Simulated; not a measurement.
# C₄O₄Os: single points with varied inputs

Aim: run C₄O₄Os under a spread of inputs, and see what each costs and gives.

Program: an electronic-structure code, Gaussian basis. Level of theory: the settings change from run to run. These are calculated values, not measurements.

### Step 1. The relaxed structure

The geometry comes from an earlier relaxation with PBE0-D4 in a triple-zeta def2 set; it is a stationary point, not always the lowest conformer. Os takes a core potential in def2 sets; no spin-orbit term is included.

SMILES `[O+]#[C][Os-4]([C]#[O+])([C]#[O+])[C]#[O+]`, 9 atoms, charge 0, spin multiplicity 1.

Atoms are counted from 1 here; the program's logs count them from 0.

Bond lengths: O1–C2 1.140 Å, C2–Os3 1.930 Å, Os3–C4 1.930 Å, Os3–C6 1.931 Å, Os3–C8 1.931 Å, C4–O5 1.140 Å, C6–O7 1.140 Å, C8–O9 1.140 Å. Angles: O1–C2–Os3 169.7°, C2–Os3–C4 148.1°, C2–Os3–C6 94.3°, C2–Os3–C8 94.3°, C4–Os3–C6 94.3°, C4–Os3–C8 94.3°, C6–Os3–C8 148.4°, Os3–C4–O5 169.7°, Os3–C6–O7 169.8°, Os3–C8–O9 169.8°.

### Step 2. BLYP/x2c-TZVPPall

Options: D4 dispersion.

Contents of in.yaml:

```yaml
crystal:
  periodic: [false, false, false]
  atoms:
    - {symbol: O, position_ang: [2.512755, -1.132894, -1.322917]}
    - {symbol: C, position_ang: [1.650601, -0.685496, -0.726781]}
    - {symbol: Os, position_ang: [0.000726, 0.000940, 0.002675]}
    - {symbol: C, position_ang: [-1.883465, 0.339344, -0.243613]}
    - {symbol: O, position_ang: [-2.968026, 0.456611, -0.573499]}
    - {symbol: C, position_ang: [0.509066, 1.851633, -0.206404]}
    - {symbol: O, position_ang: [0.835557, 2.940677, -0.128717]}
    - {symbol: C, position_ang: [-0.275591, -1.504779, 1.178947]}
    - {symbol: O, position_ang: [-0.381623, -2.266037, 2.020309]}
basis:
  gaussian: {orbitals: x2c-TZVPPall}
hamiltonian: {xc: {name: BLYP}, dispersion: d4}
```

Launch:

```sh
$ dft run in.yaml --threads 4 --pin off --events-out ev --progress --plain --max-ram 11315MiB
```

Output:

```text
Functional definition: BLYP
  name "BLYP"
  cite "Becke, Phys. Rev. A 38, 3098 (1988) doi:10.1103/PhysRevA.38.3098"
  cite "Lee, Yang & Parr, Phys. Rev. B 37, 785 (1988) doi:10.1103/PhysRevB.37.785"
  parameter beta = 0.0042
  parameter a = 0.04918
  parameter b = 0.132
  parameter c = 0.2533
  parameter d = 0.349
  exchange = b88_x(beta = beta)
  correlation = lyp_c(a = a, b = b, c = c, d = d)
2165 factors; their error is unknown
mean field evaluation 1: about -481980.0065 eV, gradient 8.8e1 eV
mean field evaluation 2: about -481904.5246 eV, gradient 2.3e2 eV
mean field evaluation 4: about -481989.1973 eV, gradient 3.9e1 eV
mean field evaluation 8: about -481991.4212 eV, gradient 2.6e-1 eV
mean field evaluation 16: about -481991.4133 eV, gradient 3.2e-3 eV
mean field -481991.41330830 eV, -17712.8577335662 hartree, gradient 4.3e-5 eV, S^2 0.000000; 0 other end points of the search recorded, 0 dependent functions left out
reference -481991.41371370 eV, -17712.8577484643 hartree; 66, 66 occupied and 279, 279 virtual orbitals, 2165 factors
Total energy: -481992.04343429 eV, -17712.8808902690 hartree
Relativity: scalar
```

It took 8.5 s on 4 threads of Arm Neoverse V2, shared host; peak memory 0.78 GiB.

### Step 3. PBE0-DH/ANO-RCC-VTZP

Options: the search for lower states set to light.

Edit in.yaml of step 2 so:

```diff
@@ -13,3 +13,5 @@
 basis:
-  gaussian: {orbitals: x2c-TZVPPall}
-hamiltonian: {xc: {name: BLYP}, dispersion: d4}
+  gaussian: {orbitals: ANO-RCC-VTZP}
+hamiltonian: {xc: {name: PBE0-DH}}
+scf: {lower_state_search: light}
+output: {forces: true}
```

Same command.

Output, shortened:

```text
Functional definition: PBE0-DH
  name "PBE0-DH"
  cite "Brémond & Adamo, J. Chem. Phys. 135, 024106 (2011) doi:10.1063/1.3604569"
  cite "Perdew, Burke & Ernzerhof, Phys. Rev. Lett. 77, 3865 (1996) doi:10.1103/PhysRevLett.77.3865"
[...]
2406 factors; integrals over basis functions are off by at most 7.0e-4 eV
[...]
mean field -481912.77225941 eV, -17709.9677283242 hartree, gradient 5.4e-6 eV, S^2 0.000000; 0 other end points of the search recorded, 0 dependent functions left out
31 core orbitals not correlated: weight in the atoms' cores, before any rotation towards them, 1.000 or more for the frozen orbitals, at most 0.000 for the correlated occupied ones
reference -481912.77230022 eV, -17709.9677298237 hartree; 35, 35 occupied and 278, 278 virtual orbitals, 2406 factors
second order -100.01069943 eV of doubles, -0.00000000 eV of singles
[...]
Total energy: -481925.27363764 eV, -17710.4271455005 hartree
Relativity: scalar
Atom 0 at     2.512755    -1.132894    -1.322917 Å, force    -0.308544     0.176411     0.252593 eV/Å
Atom 1 at     1.650601    -0.685496    -0.726781 Å, force     0.014732    -0.055430    -0.124442 eV/Å
Atom 2 at     0.000726     0.000940     0.002675 Å, force    -0.000902    -0.000679    -0.000853 eV/Å
Atom 3 at    -1.883465     0.339344    -0.243613 Å, force    -0.071259    -0.028338    -0.112935 eV/Å
Atom 4 at    -2.968026     0.456611    -0.573499 Å, force     0.406191    -0.031569     0.154730 eV/Å
Atom 5 at     0.509066     1.851633    -0.206404 Å, force     0.037368     0.084381     0.100257 eV/Å
Atom 6 at     0.835557     2.940677    -0.128717 Å, force    -0.127921    -0.412873    -0.061524 eV/Å
Atom 7 at    -0.275591    -1.504779     1.178947 Å, force     0.019406    -0.000517     0.134763 eV/Å
Atom 8 at    -0.381623    -2.266037     2.020309 Å, force     0.030930     0.268614    -0.342589 eV/Å
Dipole moment:     0.000622     0.000878     0.002503 e Å
```

Run time: 2.6 min. Hardware: 4 threads of Arm Neoverse V2, shared host; peak memory 3.1 GiB.

Largest force 0.437 eV/Å, dipole 0.01 D.

### Step 4. revPBE0/def2-SVP

Set apart from the defaults: charge +1, multiplicity 2, a point charge of -1.00 e beside it, D3(BJ) dispersion.

Edit in.yaml of step 3 so:

```diff
@@ -13,5 +13,6 @@
 basis:
-  gaussian: {orbitals: ANO-RCC-VTZP}
-hamiltonian: {xc: {name: PBE0-DH}}
-scf: {lower_state_search: light}
+  gaussian: {orbitals: def2-SVP, point_charges: [{charge: -1.00, position_ang: [7.437, -0.169, 0.449]}]}
+total_charge: 1
+magnetization: {spin_polarized: true, initial_magnetization: 1}
+hamiltonian: {xc: {name: revPBE0}, dispersion: d3bj}
 output: {forces: true}
```

The command is unchanged.

Output, shortened:

```text
Functional definition: revPBE0
  name "revPBE0"
  cite "Zhang & Yang, Phys. Rev. Lett. 80, 890 (1998) doi:10.1103/PhysRevLett.80.890"
  cite "Adamo & Barone, J. Chem. Phys. 110, 6158 (1999) doi:10.1063/1.478522"
  cite "Perdew, Burke & Ernzerhof, Phys. Rev. Lett. 77, 3865 (1996) doi:10.1103/PhysRevLett.77.3865"
[...]
1412 factors; integrals over basis functions are off by at most 7.4e-4 eV
[...]
mean field -14784.30858397 eV, -543.3133192965 hartree, gradient 2.4e-5 eV, S^2 0.752768; 4 other end points of the search recorded, 0 dependent functions left out
[...]
reference -14784.30861020 eV, -543.3133202607 hartree; 36, 35 occupied and 108, 109 virtual orbitals, 1412 factors
Total energy: -14784.90131557 eV, -543.3351017810 hartree
Atom 0 at     2.512755    -1.132894    -1.322917 Å, force    -1.168862     0.478157     0.518574 eV/Å
Atom 1 at     1.650601    -0.685496    -0.726781 Å, force     3.330263    -0.912788    -0.431916 eV/Å
Atom 2 at     0.000726     0.000940     0.002675 Å, force    -0.432051     0.054391     0.097241 eV/Å
Atom 3 at    -1.883465     0.339344    -0.243613 Å, force    -2.123078     0.807373     0.723385 eV/Å
Atom 4 at    -2.968026     0.456611    -0.573499 Å, force     0.707001    -0.183809    -0.037084 eV/Å
Atom 5 at     0.509066     1.851633    -0.206404 Å, force     0.654807     2.445737    -1.238834 eV/Å
Atom 6 at     0.835557     2.940677    -0.128717 Å, force    -0.284172    -0.965496     0.165569 eV/Å
Atom 7 at    -0.275591    -1.504779     1.178947 Å, force    -0.535476    -2.483718     0.715954 eV/Å
Atom 8 at    -0.381623    -2.266037     2.020309 Å, force     0.132736     0.757583    -0.487905 eV/Å
Dipole moment:     0.238928    -0.024175    -0.030440 e Å
```

Run time: 9 s. Hardware: 4 threads of Arm Neoverse V2, shared host; peak memory 0.58 GiB.

Largest force 3.480 eV/Å, ⟨S²⟩ 0.753.

### Step 5. MP2/ANO-RCC-VTZP

This run has correlated electrons set to outside_noble_gas.

Edit in.yaml of step 4 so:

```diff
@@ -13,6 +13,4 @@
 basis:
-  gaussian: {orbitals: def2-SVP, point_charges: [{charge: -1.00, position_ang: [7.437, -0.169, 0.449]}]}
-total_charge: 1
-magnetization: {spin_polarized: true, initial_magnetization: 1}
-hamiltonian: {xc: {name: revPBE0}, dispersion: d3bj}
-output: {forces: true}
+  gaussian: {orbitals: ANO-RCC-VTZP}
+hamiltonian: {xc: {name: HF}}
+correlation: {method: mp2, electrons: outside_noble_gas}
```

Same command.

Output, shortened:

```text
Functional definition: HF
  name "HF"
  cite "Fock, Z. Phys. 61, 126 (1930) doi:10.1007/BF01340294"
  parent pbe
[...]
2406 factors; integrals over basis functions are off by at most 7.0e-4 eV
[...]
mean field -481743.33073248 eV, -17703.7408670610 hartree, gradient 2.2e-6 eV, S^2 0.000000; 3 other end points of the search recorded, 0 dependent functions left out; unrestricted orbitals would lower it
42 core orbitals not correlated: weight in the atoms' cores, before any rotation towards them, 0.998 or more for the frozen orbitals, at most 0.001 for the correlated occupied ones
reference -481743.33073248 eV, -17703.7408670610 hartree; 24, 24 occupied and 278, 278 virtual orbitals, 2406 factors
second order -51.08426274 eV of doubles, -0.00000000 eV of singles
Total energy: -481794.41499522 eV, -17705.6181790907 hartree
Relativity: scalar
```

Run time: 81 s. Hardware: 4 threads of Arm Neoverse V2, shared host; peak memory 2.2 GiB.

### Step 6. PBE0/def2-mTZVPP

Set apart from the defaults: unrestricted orbitals, D3(BJ) dispersion.

Edit in.yaml of step 5 so:

```diff
@@ -13,4 +13,5 @@
 basis:
-  gaussian: {orbitals: ANO-RCC-VTZP}
-hamiltonian: {xc: {name: HF}}
-correlation: {method: mp2, electrons: outside_noble_gas}
+  gaussian: {orbitals: def2-mTZVPP}
+magnetization: {spin_polarized: true, initial_magnetization: 0}
+hamiltonian: {xc: {name: PBE0}, dispersion: d3bj}
+output: {forces: true}
```

The command is unchanged.

Output, shortened:

```text
Functional definition: PBE0
  name "PBE0"
  cite "Adamo & Barone, J. Chem. Phys. 110, 6158 (1999) doi:10.1063/1.478522"
  cite "Perdew, Burke & Ernzerhof, Phys. Rev. Lett. 77, 3865 (1996) doi:10.1103/PhysRevLett.77.3865"
  parent pbe
[...]
1738 factors; their error is unknown
[...]
mean field -14796.47253298 eV, -543.7603361779 hartree, gradient 3.1e-5 eV, S^2 0.000000; 1 other end points of the search recorded, 0 dependent functions left out
[...]
reference -14796.47256391 eV, -543.7603373145 hartree; 36, 36 occupied and 172, 172 virtual orbitals, 1738 factors
Total energy: -14796.73641752 eV, -543.7700337557 hartree
Atom 0 at     2.512755    -1.132894    -1.322917 Å, force     0.179562    -0.089138    -0.114623 eV/Å
Atom 1 at     1.650601    -0.685496    -0.726781 Å, force    -0.044190     0.022978     0.032320 eV/Å
Atom 2 at     0.000726     0.000940     0.002675 Å, force    -0.000158     0.000322     0.001897 eV/Å
Atom 3 at    -1.883465     0.339344    -0.243613 Å, force     0.056761    -0.004192     0.018143 eV/Å
Atom 4 at    -2.968026     0.456611    -0.573499 Å, force    -0.221640     0.026585    -0.059841 eV/Å
Atom 5 at     0.509066     1.851633    -0.206404 Å, force    -0.018238    -0.057394    -0.005875 eV/Å
Atom 6 at     0.835557     2.940677    -0.128717 Å, force     0.065587     0.221378     0.008370 eV/Å
Atom 7 at    -0.275591    -1.504779     1.178947 Å, force     0.006196     0.038871    -0.046125 eV/Å
Atom 8 at    -0.381623    -2.266037     2.020309 Å, force    -0.023880    -0.159411     0.165734 eV/Å
Dipole moment:     0.000560     0.000801     0.002289 e Å
```

Wall time 11 s (4 threads of Arm Neoverse V2, shared host); peak memory 0.93 GiB.

Largest force 0.231 eV/Å, dipole 0.01 D, ⟨S²⟩ 0.000.

### Step 7. B97/def2-TZVP

This run has atoms shaken by 0.08 Å.

Contents of in.yaml:

```yaml
crystal:
  periodic: [false, false, false]
  atoms:
    - {symbol: O, position_ang: [2.478258, -1.042573, -1.362576]}
    - {symbol: C, position_ang: [1.731893, -0.611945, -0.709051]}
    - {symbol: Os, position_ang: [0.043248, 0.117782, 0.083153]}
    - {symbol: C, position_ang: [-1.677266, 0.417025, -0.213513]}
    - {symbol: O, position_ang: [-2.879922, 0.441051, -0.585077]}
    - {symbol: C, position_ang: [0.399038, 1.874880, -0.201872]}
    - {symbol: O, position_ang: [0.763481, 2.846178, -0.076777]}
    - {symbol: C, position_ang: [-0.277041, -1.482400, 1.254770]}
    - {symbol: O, position_ang: [-0.415549, -2.284574, 2.102381]}
basis:
  gaussian: {orbitals: def2-TZVP}
hamiltonian: {xc: {name: B97}}
output: {forces: true}
```

The command is unchanged.

Output, shortened:

```text
Functional definition: B97
  name "B97"
  cite "Becke, J. Chem. Phys. 107, 8554 (1997) doi:10.1063/1.475007"
[...]
      + integral(e_c_pw_opposite_spin*poly(b97_u_opposite, cos0, cos1, cos2))
1716 factors; their error is unknown
[...]
mean field -14805.70860567 eV, -544.0997555888 hartree, gradient 4.1e-5 eV, S^2 0.000000; 0 other end points of the search recorded, 0 dependent functions left out
[...]
reference -14805.70863199 eV, -544.0997565559 hartree; 36, 36 occupied and 252, 252 virtual orbitals, 1716 factors
Total energy: -14805.70863199 eV, -544.0997565559 hartree
Atom 0 at     2.478258    -1.042573    -1.362576 Å, force     5.818841    -3.334697    -4.903621 eV/Å
Atom 1 at     1.731893    -0.611945    -0.709051 Å, force    -5.740281     3.313273     4.593543 eV/Å
Atom 2 at     0.043248     0.117782     0.083153 Å, force     2.171775    -4.659416     1.304964 eV/Å
Atom 3 at    -1.677266     0.417025    -0.213513 Å, force   -10.850897     0.092559    -2.801082 eV/Å
Atom 4 at    -2.879922     0.441051    -0.585077 Å, force     7.047729     0.113690     2.104181 eV/Å
Atom 5 at     0.399038     1.874880    -0.201872 Å, force    -3.707215   -11.421436    -1.629762 eV/Å
Atom 6 at     0.763481     2.846178    -0.076777 Å, force     5.172789    15.490309     1.413984 eV/Å
Atom 7 at    -0.277041    -1.482400     1.254770 Å, force    -0.310867    -2.032653     2.544765 eV/Å
Atom 8 at    -0.415549    -2.284574     2.102381 Å, force     0.398126     2.438370    -2.626972 eV/Å
Dipole moment:     0.571242    -0.012542     0.049890 e Å
```

Run time: 15 s. Hardware: 4 threads of Arm Neoverse V2, shared host; peak memory 1.1 GiB.

Largest force 16.392 eV/Å, dipole 2.75 D.

### Step 8. wPBEh/x2c-TZVPPall

Options: charge +1, multiplicity 2.

Contents of in.yaml:

```yaml
crystal:
  periodic: [false, false, false]
  atoms:
    - {symbol: O, position_ang: [2.512755, -1.132894, -1.322917]}
    - {symbol: C, position_ang: [1.650601, -0.685496, -0.726781]}
    - {symbol: Os, position_ang: [0.000726, 0.000940, 0.002675]}
    - {symbol: C, position_ang: [-1.883465, 0.339344, -0.243613]}
    - {symbol: O, position_ang: [-2.968026, 0.456611, -0.573499]}
    - {symbol: C, position_ang: [0.509066, 1.851633, -0.206404]}
    - {symbol: O, position_ang: [0.835557, 2.940677, -0.128717]}
    - {symbol: C, position_ang: [-0.275591, -1.504779, 1.178947]}
    - {symbol: O, position_ang: [-0.381623, -2.266037, 2.020309]}
basis:
  gaussian: {orbitals: x2c-TZVPPall}
total_charge: 1
magnetization: {spin_polarized: true, initial_magnetization: 1}
hamiltonian: {xc: {name: wPBEh}}
output: {forces: true}
```

The command is unchanged.

Output, shortened:

```text
Functional definition: wPBEh
  name "wPBEh"
  cite "Heyd, Scuseria & Ernzerhof, J. Chem. Phys. 118, 8207 (2003) doi:10.1063/1.1564060"
  cite "Krukau, Vydrov, Izmaylov & Scuseria, J. Chem. Phys. 125, 224106 (2006) doi:10.1063/1.2404663"
  cite "Heyd & Scuseria, J. Chem. Phys. 120, 7274 (2004) doi:10.1063/1.1668634"
  cite "Ernzerhof & Perdew, J. Chem. Phys. 109, 3313 (1998) doi:10.1063/1.476928"
  cite "Perdew, Burke & Ernzerhof, Phys. Rev. Lett. 77, 3865 (1996) doi:10.1103/PhysRevLett.77.3865"
  parent pbe
[...]
2327 factors; their error is unknown
116 factors; integrals over basis functions are off by at most 4.0e-7 eV
[...]
mean field -481931.60482926 eV, -17710.6598125008 hartree, gradient 2.9e-5 eV, S^2 0.752833; 4 other end points of the search recorded, 0 dependent functions left out
[...]
reference -481931.60487061 eV, -17710.6598140206 hartree; 66, 65 occupied and 279, 280 virtual orbitals, 2327 factors
Total energy: -481931.60487061 eV, -17710.6598140206 hartree
Relativity: scalar
Atom 0 at     2.512755    -1.132894    -1.322917 Å, force    -1.428643     0.647222     0.759479 eV/Å
Atom 1 at     1.650601    -0.685496    -0.726781 Å, force     2.766372    -0.833203    -0.451628 eV/Å
Atom 2 at     0.000726     0.000940     0.002675 Å, force    -0.002871    -0.003845    -0.009975 eV/Å
Atom 3 at    -1.883465     0.339344    -0.243613 Å, force    -2.800327     0.783392     0.309264 eV/Å
Atom 4 at    -2.968026     0.456611    -0.573499 Å, force     1.690833    -0.258220     0.332745 eV/Å
Atom 5 at     0.509066     1.851633    -0.206404 Å, force     0.630683     2.653680    -1.012500 eV/Å
Atom 6 at     0.835557     2.940677    -0.128717 Å, force    -0.475122    -1.670773     0.067832 eV/Å
Atom 7 at    -0.275591    -1.504779     1.178947 Å, force    -0.596116    -2.602403     1.156345 eV/Å
Atom 8 at    -0.381623    -2.266037     2.020309 Å, force     0.215191     1.284150    -1.151561 eV/Å
Dipole moment:     0.000175     0.000247     0.000750 e Å
```

Wall time 84 s (4 threads of Arm Neoverse V2, shared host); peak memory 2.8 GiB.

Largest force 2.924 eV/Å, ⟨S²⟩ 0.753.

### Step 9. B2PLYP/def2-SVPD

Options: charge +1, multiplicity 2, atoms shaken by 0.08 Å.

Contents of in.yaml:

```yaml
crystal:
  periodic: [false, false, false]
  atoms:
    - {symbol: O, position_ang: [2.447166, -1.108618, -1.227054]}
    - {symbol: C, position_ang: [1.646389, -0.769157, -0.615663]}
    - {symbol: Os, position_ang: [0.031165, -0.070864, -0.129301]}
    - {symbol: C, position_ang: [-1.760346, 0.256691, -0.267173]}
    - {symbol: O, position_ang: [-2.999262, 0.432124, -0.475838]}
    - {symbol: C, position_ang: [0.547165, 1.789552, -0.142095]}
    - {symbol: O, position_ang: [0.851695, 2.919752, -0.204299]}
    - {symbol: C, position_ang: [-0.198145, -1.603546, 1.111832]}
    - {symbol: O, position_ang: [-0.422951, -2.238315, 1.934056]}
basis:
  gaussian: {orbitals: def2-SVPD}
total_charge: 1
magnetization: {spin_polarized: true, initial_magnetization: 1}
hamiltonian: {xc: {name: B2PLYP}}
```

The command is unchanged.

Output, shortened:

```text
Functional definition: B2PLYP
  name "B2PLYP"
  cite "Grimme, J. Chem. Phys. 124, 034108 (2006) doi:10.1063/1.2148954"
  cite "Becke, Phys. Rev. A 38, 3098 (1988) doi:10.1103/PhysRevA.38.3098"
  cite "Lee, Yang & Parr, Phys. Rev. B 37, 785 (1988) doi:10.1103/PhysRevB.37.785"
[...]
2023 factors; integrals over basis functions are off by at most 1.1e-3 eV
[...]
mean field -14755.51531152 eV, -542.2551860509 hartree, gradient 4.4e-6 eV, S^2 0.754166; 4 other end points of the search recorded, 0 dependent functions left out
8 core orbitals not correlated: weight in the atoms' cores, before any rotation towards them, 1.000 or more for the frozen orbitals, at most 0.000 for the correlated occupied ones
reference -14755.51554608 eV, -542.2551946707 hartree; 28, 27 occupied and 171, 172 virtual orbitals, 2023 factors
second order -57.73847268 eV of doubles, -0.00000000 eV of singles
Total energy: -14771.10493370 eV, -542.8280940990 hartree
```

Wall time 36 s (4 threads of Arm Neoverse V2, shared host); peak memory 1.1 GiB.

⟨S²⟩ 0.754.

### Step 10. All runs side by side

| level | charge | multiplicity | geometry | functions | energy (eV) | time |
| --- | --- | --- | --- | --- | --- | --- |
| BLYP/x2c-TZVPPall | 0 | 1 | relaxed | 345 | -481992.043 | 8.5 s |
| PBE0-DH/ANO-RCC-VTZP | 0 | 1 | relaxed | 344 | -481925.274 | 2.6 min |
| revPBE0/def2-SVP | 1 | 2 | relaxed, point charge | 144 | -14784.901 | 9 s |
| MP2/ANO-RCC-VTZP | 0 | 1 | relaxed | 344 | -481794.415 | 81 s |
| PBE0/def2-mTZVPP | 0 | 1 | relaxed | 208 | -14796.736 | 11 s |
| B97/def2-TZVP | 0 | 1 | shaken | 288 | -14805.709 | 15 s |
| wPBEh/x2c-TZVPPall | 1 | 2 | relaxed | 345 | -481931.605 | 84 s |
| B2PLYP/def2-SVPD | 1 | 2 | shaken | 207 | -14771.105 | 36 s |

### Step 11. What came out

| quantity | value |
| --- | --- |
| runs | 8 |
| quickest | BLYP/x2c-TZVPPall, 8.5 s |
| slowest | PBE0-DH/ANO-RCC-VTZP, 2.6 min |
| spread of total energies, same state and geometry | 467195.3 eV |
| dipole, same state and geometry | 0.01 to 0.01 D |

Run time spans a factor of 18, from BLYP/x2c-TZVPPall to PBE0-DH/ANO-RCC-VTZP. The jobs differ in tasks and options as well as level. Total energies at one charge and spin differ by 467195 eV between levels, so only differences within one level mean anything. Some of these runs are scalar-relativistic and others not, which shifts the totals of all-electron atoms past neon by several eV an atom and more; core potentials, where a basis has them, take the core out of the total altogether. At the PBE0-D4/def2-TZVP geometry and in the same state, the sound runs without point charges leave forces up to 0.44 eV/Å (PBE0-DH/ANO-RCC-VTZP), against 16.4 eV/Å where the atoms were moved.
